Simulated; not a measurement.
MoPd: the effect of target pressure

Crystal: MoPd.

```
CELL_PARAMETERS angstrom
1.38767 0.80117 4.64477
-1.38767 0.80117 4.64477
0.00000 -1.60234 4.64477
ATOMIC_POSITIONS crystal
Pd 0.50000 0.50000 0.50000
Mo 0.00000 0.00000 0.00000
```

The cell comes from a database or a generator and needn't be the stable form of this composition.

Alike in all runs:

```yaml
Program: an electronic-structure code
Task: relaxation of cell and atoms
Functional: r2SCAN
Potentials_or_basis: built-in PAW
Cutoff: "500 eV (not typed: the program's choice for these potentials)"
k_mesh: 11 × 11 × 11
Occupations: fermi-dirac, width 0.05 eV
Spin: no spin polarisation
```

Each run relaxes the cell or the atoms first.

| target pressure | relaxed volume (Å³/atom) |
| --- | --- |
| 0 GPa | 15.11 |
| 2 GPa | 14.99 |
| 5 GPa | 14.81 |
| 10 GPa | 14.54 |
| 20 GPa | ? |
| 30 GPa | 13.67 |

Task: What does the run with target pressure 20 GPa give?

Result: Relaxed volume 14.07 Å³/atom.

Worked out: In Murnaghan's law V^(-B') rises as a straight line in P. The other rows fit best with B' = 4.5, V0 = 15.11 Å³/atom and B0 = 237 GPa, which gives 14.07 Å³/atom at 20 GPa, against the run's 14.07.

Caveats: the plane-wave basis is chosen anew once the cell has moved, so the energies of steps on either side of that aren't comparable; the PAW data sets come from PBE, with cores solved anew for the run's functional, which leaves a small shift of forces and pressure.

Run times: 6 timed runs behind this (r2SCAN cell relaxation; inputs of 2 atoms) needed 28 to 48 s of wall time each (median 38 s), on 2 threads of Arm Neoverse V2. Launch command: `dft run input.yaml --threads 2 --pin off --max-ram 5632MiB --backend cpu --events-out ev --progress --plain --runs-dir out`. The hosts were shared, so the times are rough. The program was a development build.
